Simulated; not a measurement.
Runs of the program on GdO. Symmetry: F-43m, No. 216, cubic system. Conventional cell: a = 5.400 Å, b = 5.400 Å, c = 5.400 Å, α = 90.00°, β = 90.00°, γ = 90.00°. Around Gd (site symmetry -43m) lie 4 O at 2.34 Å. O (site symmetry -43m) is surrounded by 4 Gd at 2.34 Å.

| task | level | potentials or basis | U | k mesh | cutoff (eV) | hubbard projectors | double counting | points for each segment of the path | mesh quality | gap on the mesh (eV) | pressure (GPa) | moment (μB) | V0 of scaled cells (Å³/atom) | B0 (GPa) |
| --- | --- | --- | --- | --- | --- | --- | --- | --- | --- | --- | --- | --- | --- | --- |
| projected density of states | PBEsol+U | built-in PAW | Gd f U = 4 eV | 9 × 9 × 9 | 420 | ortho-atomic (the default) | fll (the default) | - | not flagged | none | -4.2 | 7.88 | - | - |
| equation of state | PBE | built-in PAW soft_1 | - | 9 × 9 × 9 | 420 | - | - | - | not flagged | - | - | - | 19.55 | 95 |
| band structure | LDA | built-in PAW | - | 9 × 9 × 9 | 420 | - | - | 14 | not flagged | none | -7.7 | 7.01 | - | - |
| band structure | PBE+U | built-in PAW | Gd f U = 2 eV | 9 × 9 × 9 | 420 | ortho-atomic (the default) | fll (the default) | 14 | not flagged | none | -0.6 | 7.84 | - | - |
| projected density of states | PBEsol+U | built-in PAW | Gd f U = 3 eV | 9 × 9 × 9 | 420 | ortho-atomic (the default) | fll (the default) | - | not flagged | none | -4.3 | 7.85 | - | - |
| band structure | PBE+U | built-in PAW | Gd f U = 6 eV | 9 × 9 × 9 | 420 | ortho-atomic (the default) | fll (the default) | 14 | not flagged | none | -0.2 | 7.93 | - | - |
| single point | PBE0 | built-in PAW | - | 6 × 6 × 6 | 420 | - | - | - | not flagged | none | - | 7.99 | - | - |
| band structure | HSE06 | built-in PAW | - | 6 × 6 × 6 | 420 | - | - | 4 | not flagged | none | - | 7.99 | - | - |
| band structure | PBE+U | built-in PAW | Gd f U = 4 eV | 9 × 9 × 9 | 420 | ortho-atomic (the default) | fll (the default) | 14 | not flagged | none | (a) | 7.91 | - | - |
| equation of state | r2SCAN | built-in PAW | - | 9 × 9 × 9 | 500 | - | - | - | not flagged | - | - | - | 19.25 | (b) |
| projected density of states | PBEsol | built-in PAW | - | 9 × 9 × 9 | 420 | - | - | - | not flagged | none | -4.5 | 7.51 | - | - |
| single point | PBE0 | built-in PAW | - | 5 × 5 × 5 | 420 | - | - | - | coarse | none | - | 7.98 | - | - |

Alike in all rows: spin collinear, ferromagnetic start; cell as given; smearing fermi-dirac 0.05 eV.

**Question.** Estimate the missing entries.

**Answer.** (a) -0.4; (b) 109.

Caveats: some runs use coarse meshes; spin-orbit coupling is left out, which moves the levels of the heavy elements; a cell with one magnetic atom can't hold antiferromagnetic order, which such compounds often take (some runs); the magnetic or orbital state may not be the lowest (some runs); the PAW data sets come from PBE, with cores solved anew for the run's functional, which leaves a small shift of forces and pressure (some runs); without U or exact exchange the f levels are misplaced, which can close gaps and shift moments and volumes (some runs); the density of states is complete only up to the lowest level of the last band computed (some runs).

A k mesh can miss the band edges, and the runs leave out spin-orbit coupling on Gd.

A gap of «none» marks a metal or a gap under the smearing width.

Not every run made on this cell is shown here.

Time and hardware: 12 timed runs behind this (inputs of 2 atoms) needed 8.9 s to 2.1 min of wall time each (median 13 s), on 1 to 2 threads of various AMD EPYC, Arm Neoverse and Intel Xeon processors, plus one NVIDIA H100 GPU for 2 of the runs. For example: PBE+U band structure (3 runs), 11 to 14 s each on 2 threads; LDA band structure, 12 s on 2 threads; PBE0 single point (2 runs), 41 to 44 s each on 2 threads, plus one NVIDIA H100 GPU for one of the runs; PBE equation of state, 50 s on one thread; r2SCAN equation of state, 91 s on 2 threads; HSE06 band structure, 2.1 min on one NVIDIA H100 GPU, with 2 threads. Each time covers all that its run computed. The hosts were shared with other jobs. The program was a development build.
